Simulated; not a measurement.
# CH₄ClFGaN: single points with varied inputs, part 2 of 2

Gaussian basis; the settings change from run to run.

## (7) B97/aug-pcseg-2

This run has density fitting with def2-universal-jkfit.

in.yaml reads:

```yaml
crystal:
  periodic: [false, false, false]
  atoms:
    - {symbol: C, position_ang: [-0.510169, -1.085387, 0.600663]}
    - {symbol: N, position_ang: [0.095193, 0.228104, 0.541743]}
    - {symbol: Ga, position_ang: [0.533369, 1.123515, -0.944072]}
    - {symbol: F, position_ang: [0.215211, 0.370040, -2.486289]}
    - {symbol: Cl, position_ang: [1.419154, 3.046984, -0.967100]}
    - {symbol: H, position_ang: [-1.485139, -1.063114, 1.099711]}
    - {symbol: H, position_ang: [0.126280, -1.804658, 1.127662]}
    - {symbol: H, position_ang: [-0.668353, -1.467119, -0.409157]}
    - {symbol: H, position_ang: [0.274453, 0.651635, 1.436850]}
basis:
  gaussian: {orbitals: aug-pcseg-2, fitting: {mean_field: def2-universal-jkfit}}
hamiltonian: {xc: {name: B97}}
```

Launch:

```sh
$ dft run in.yaml --threads 4 --pin off --events-out ev --progress --plain --max-ram 10444MiB
```

Log:

```text
Functional definition: B97
  name "B97"
  cite "Becke, J. Chem. Phys. 107, 8554 (1997) doi:10.1063/1.475007"
  parameter cx = 0.1943
  parameter cx0 = 0.8094
  parameter cx1 = 0.5073
  parameter cx2 = 0.7481
  parameter css0 = 0.1737
  parameter css1 = 2.3487
  parameter css2 = -2.4868
  parameter cos0 = 0.9454
  parameter cos1 = 0.7471
  parameter cos2 = -4.5961
  exchange = spin_sum(e_x_unif_s*poly(b97_u_x, cx0, cx1, cx2)) + cx*exact_x
  correlation = spin_sum(e_c_pw_same_spin*poly(b97_u_same, css0, css1, css2))
      + integral(e_c_pw_opposite_spin*poly(b97_u_opposite, cos0, cos1, cos2))
695 factors; integrals over basis functions are off by at most 1.0e0 eV
mean field evaluation 1: about -70198.2110 eV, gradient 8.2e1 eV
mean field evaluation 2: about -70158.5513 eV, gradient 1.5e2 eV
mean field evaluation 4: about -70210.7138 eV, gradient 1.2e1 eV
mean field evaluation 8: about -70210.9713 eV, gradient 5.4e-2 eV
mean field evaluation 16: about -70210.9739 eV, gradient 5.3e-5 eV
mean field -70210.97391926 eV, -2580.2057008254 hartree, gradient 5.2e-5 eV, S^2 0.000000; 0 other end points of the search recorded, 0 dependent functions left out
reference -70210.97396701 eV, -2580.2057025803 hartree; 37, 37 occupied and 302, 302 virtual orbitals, 695 factors
Total energy: -70210.97396701 eV, -2580.2057025803 hartree
```

Wall time 4.7 s (4 threads of Intel Xeon 6975P-C, shared host); peak memory 0.79 GiB.

## (8) PBEsol/cc-pVDZ

Options: multiplicity 3, a grid of angular degree 47, D4 dispersion.

Edit in.yaml of step 7 so:

```diff
@@ -13,3 +13,5 @@
 basis:
-  gaussian: {orbitals: aug-pcseg-2, fitting: {mean_field: def2-universal-jkfit}}
-hamiltonian: {xc: {name: B97}}
+  gaussian: {orbitals: cc-pVDZ, final_grid: {core_spheres: 20, valence_spheres: 16, degree: 47}}
+magnetization: {spin_polarized: true, initial_magnetization: 2}
+hamiltonian: {xc: {name: PBEsol}, dispersion: d4}
+output: {forces: true}
```

Launched as before.

Log:

```text
Functional definition: PBEsol
  name "PBEsol"
  cite "Perdew et al., Phys. Rev. Lett. 100, 136406 (2008) doi:10.1103/PhysRevLett.100.136406"
  cite "Perdew, Burke & Ernzerhof, Phys. Rev. Lett. 77, 3865 (1996) doi:10.1103/PhysRevLett.77.3865"
  parent pbesol
  exchange = pbesol_x
  correlation = pbesol_c
1388 factors; their error is unknown
mean field evaluation 1: about -70095.8653 eV, gradient 5.6e1 eV
mean field evaluation 2: about -69991.3965 eV, gradient 1.4e2 eV
mean field evaluation 4: about -70099.7158 eV, gradient 4.9e1 eV
mean field evaluation 8: about -70112.5017 eV, gradient 1.2e0 eV
mean field evaluation 16: about -70112.4585 eV, gradient 6.3e-3 eV
mean field evaluation 32: about -70111.6180 eV, gradient 3.1e0 eV
mean field evaluation 64: about -70108.5323 eV, gradient 6.6e0 eV
mean field -70112.45847393 eV, -2576.5853249857 hartree, gradient 1.5e-5 eV, S^2 2.002350; 6 other end points of the search recorded, 0 dependent functions left out
the calculation of the forces begins
reference -70112.45851460 eV, -2576.5853264803 hartree; 38, 36 occupied and 69, 71 virtual orbitals, 1388 factors
Total energy: -70112.52432887 eV, -2576.5877451102 hartree
Atom 0 at    -0.510169    -1.085387     0.600663 Å, force     0.295408     0.627582    -0.380198 eV/Å
Atom 1 at     0.095193     0.228104     0.541743 Å, force    -1.683287    -3.574584     2.418350 eV/Å
Atom 2 at     0.533369     1.123515    -0.944072 Å, force     0.636131     1.304602    -2.759994 eV/Å
Atom 3 at     0.215211     0.370040    -2.486289 Å, force    -0.456868    -1.066352    -1.623724 eV/Å
Atom 4 at     1.419154     3.046984    -0.967100 Å, force     1.075838     2.334821     0.113961 eV/Å
Atom 5 at    -1.485139    -1.063114     1.099711 Å, force    -0.503996     0.085943     0.571316 eV/Å
Atom 6 at     0.126280    -1.804658     1.127662 Å, force     0.376310    -0.318984     0.586133 eV/Å
Atom 7 at    -0.668353    -1.467119    -0.409157 Å, force    -0.002059    -0.033792    -0.767800 eV/Å
Atom 8 at     0.274453     0.651635     1.436850 Å, force     0.262523     0.640764     1.841956 eV/Å
Dipole moment:    -0.389468    -0.806436     1.109272 e Å
```

Run time: 4.1 s. Hardware: 4 threads of Intel Xeon 6975P-C, shared host; peak memory 0.38 GiB.

Largest force 4.632 eV/Å, dipole 6.85 D, ⟨S²⟩ 2.002.

## (9) LC-wPBE/ANO-RCC-VTZP

Edit in.yaml of step 8 so:

```diff
@@ -13,5 +13,3 @@
 basis:
-  gaussian: {orbitals: cc-pVDZ, final_grid: {core_spheres: 20, valence_spheres: 16, degree: 47}}
-magnetization: {spin_polarized: true, initial_magnetization: 2}
-hamiltonian: {xc: {name: PBEsol}, dispersion: d4}
-output: {forces: true}
+  gaussian: {orbitals: ANO-RCC-VTZP}
+hamiltonian: {xc: {name: LC-wPBE}}
```

The command is unchanged.

Log:

```text
Functional definition: LC-wPBE
  name "LC-wPBE"
  cite "Vydrov & Scuseria, J. Chem. Phys. 125, 234109 (2006) doi:10.1063/1.2409292"
  cite "Heyd & Scuseria, J. Chem. Phys. 120, 7274 (2004) doi:10.1063/1.1668634"
  cite "Ernzerhof & Perdew, J. Chem. Phys. 109, 3313 (1998) doi:10.1063/1.476928"
  cite "Perdew, Burke & Ernzerhof, Phys. Rev. Lett. 77, 3865 (1996) doi:10.1103/PhysRevLett.77.3865"
  parent pbe
  parameter omega = 0.4/bohr
  exchange = pbe_x_sr(omega) + exact_x_lr(omega)
  correlation = pbe_c
1666 factors; their error is unknown
501 factors; integrals over basis functions are off by at most 4.1e-5 eV
mean field evaluation 1: about -70757.1302 eV, gradient 6.3e1 eV
mean field evaluation 2: about -70755.7600 eV, gradient 7.9e1 eV
mean field evaluation 4: about -70763.8333 eV, gradient 3.0e0 eV
mean field evaluation 8: about -70763.8538 eV, gradient 7.6e-2 eV
mean field evaluation 16: about -70763.8240 eV, gradient 1.1e-4 eV
mean field -70763.82398776 eV, -2600.5225661074 hartree, gradient 2.3e-5 eV, S^2 0.000000; 0 other end points of the search recorded, 0 dependent functions left out
reference -70763.82398777 eV, -2600.5225661078 hartree; 37, 37 occupied and 186, 186 virtual orbitals, 1666 factors
Total energy: -70763.82398777 eV, -2600.5225661078 hartree
Relativity: scalar
```

It took 3.8 s on 4 threads of Intel Xeon 6975P-C, shared host; peak memory 0.66 GiB.

## (10) HSE06/aug-cc-pVTZ

Options: finite nuclei, D4 dispersion, high accuracy.

Edit in.yaml of step 9 so:

```diff
@@ -13,3 +13,5 @@
 basis:
-  gaussian: {orbitals: ANO-RCC-VTZP}
-hamiltonian: {xc: {name: LC-wPBE}}
+  gaussian: {orbitals: aug-cc-pVTZ, nuclear_model: gaussian}
+hamiltonian: {xc: {name: HSE06}, dispersion: d4}
+accuracy: high
+output: {forces: true}
```

Same command.

Log:

```text
Functional definition: HSE06
  name "HSE06"
  cite "Heyd, Scuseria & Ernzerhof, J. Chem. Phys. 118, 8207 (2003) doi:10.1063/1.1564060"
  cite "Krukau, Vydrov, Izmaylov & Scuseria, J. Chem. Phys. 125, 224106 (2006) doi:10.1063/1.2404663"
  cite "Heyd & Scuseria, J. Chem. Phys. 120, 7274 (2004) doi:10.1063/1.1668634"
  cite "Ernzerhof & Perdew, J. Chem. Phys. 109, 3313 (1998) doi:10.1063/1.476928"
  cite "Perdew, Burke & Ernzerhof, Phys. Rev. Lett. 77, 3865 (1996) doi:10.1103/PhysRevLett.77.3865"
  parent pbe
  parameter a = 0.25
  parameter omega = 0.11/bohr
  # The whole range is PBE's own exchange, as in plane waves. The composition of these papers is wPBEh.
  exchange = pbe_x - a*pbe_x_sr(omega) + a*exact_x_sr(omega)
  correlation = pbe_c
5118 factors; integrals over basis functions are off by at most 4.3e-9 eV
177 factors; integrals over basis functions are off by at most 1.7e-9 eV
mean field evaluation 1: about -70186.8537 eV, gradient 8.1e1 eV
mean field evaluation 2: about -70147.6082 eV, gradient 1.5e2 eV
mean field evaluation 4: about -70198.9197 eV, gradient 1.3e1 eV
mean field evaluation 8: about -70199.3139 eV, gradient 1.4e0 eV
mean field evaluation 16: about -70199.3174 eV, gradient 2.8e-4 eV
mean field -70199.31740211 eV, -2579.7773317211 hartree, gradient 8.1e-8 eV, S^2 0.000000; 0 other end points of the search recorded, 0 dependent functions left out
the calculation of the forces begins
reference -70199.31740896 eV, -2579.7773319728 hartree; 37, 37 occupied and 302, 302 virtual orbitals, 5118 factors
Total energy: -70199.47150229 eV, -2579.7829947983 hartree
Atom 0 at    -0.510169    -1.085387     0.600663 Å, force    -0.026426    -0.056402     0.003719 eV/Å
Atom 1 at     0.095193     0.228104     0.541743 Å, force     0.030706     0.066304    -0.005922 eV/Å
Atom 2 at     0.533369     1.123515    -0.944072 Å, force    -0.028612    -0.066372     0.020670 eV/Å
Atom 3 at     0.215211     0.370040    -2.486289 Å, force     0.001286     0.005199     0.007017 eV/Å
Atom 4 at     1.419154     3.046984    -0.967100 Å, force     0.019685     0.044023    -0.001322 eV/Å
Atom 5 at    -1.485139    -1.063114     1.099711 Å, force     0.023197    -0.000987    -0.011412 eV/Å
Atom 6 at     0.126280    -1.804658     1.127662 Å, force    -0.015445     0.017466    -0.012421 eV/Å
Atom 7 at    -0.668353    -1.467119    -0.409157 Å, force     0.000664     0.001567     0.018446 eV/Å
Atom 8 at     0.274453     0.651635     1.436850 Å, force    -0.005055    -0.010798    -0.018776 eV/Å
Dipole moment:    -0.117250    -0.231532     0.573332 e Å
```

It took 27 s on 4 threads of Intel Xeon 6975P-C, shared host; peak memory 4 GiB.

Largest force 0.075 eV/Å, dipole 3.02 D.

## (11) The runs in one table

```tsv
level	charge	multiplicity	geometry	functions	energy (eV)	time
B3LYP/def2-SVP	-1	2	relaxed	112	-70199.061	1.7 s
wB97X-V/6-31G	0	1	shaken	77	-70190.125	2.4 s
r2SCAN/def2-SVPD	0	1	relaxed	160	-70195.010	1.5 s
wB97X-V/6-31G	1	2	relaxed	77	-70183.382	1.6 s
revPBE/STO-3G	-1	2	relaxed	46	-69377.331	1.4 s
B97/aug-pcseg-2	0	1	relaxed	339	-70210.974	4.7 s
PBEsol/cc-pVDZ	0	3	relaxed	107	-70112.524	4.1 s
LC-wPBE/ANO-RCC-VTZP	0	1	relaxed	223	-70763.824	3.8 s
HSE06/aug-cc-pVTZ	0	1	relaxed	339	-70199.472	27 s
```

## (12) What came out

The summary covers parts 1 to 2.

```
                                         quantity                    value
                                             runs                        9
                                         quickest     revPBE/STO-3G, 1.4 s
                                          slowest  HSE06/aug-cc-pVTZ, 27 s
spread of total energies, same state and geometry                 568.8 eV
```

Run time spans a factor of 20, from revPBE/STO-3G to HSE06/aug-cc-pVTZ. The jobs differ in tasks and options as well as level. The totals spread over 569 eV; they can't be compared across methods or bases. Some of these runs are scalar-relativistic and others not, which shifts the totals of all-electron atoms past neon by several eV an atom and more; core potentials, where a basis has them, take the core out of the total altogether. At the PBE0-D4/def2-TZVP geometry and in the same state, the sound runs without point charges leave forces up to 0.08 eV/Å (HSE06/aug-cc-pVTZ), against 14.6 eV/Å where the atoms were moved.
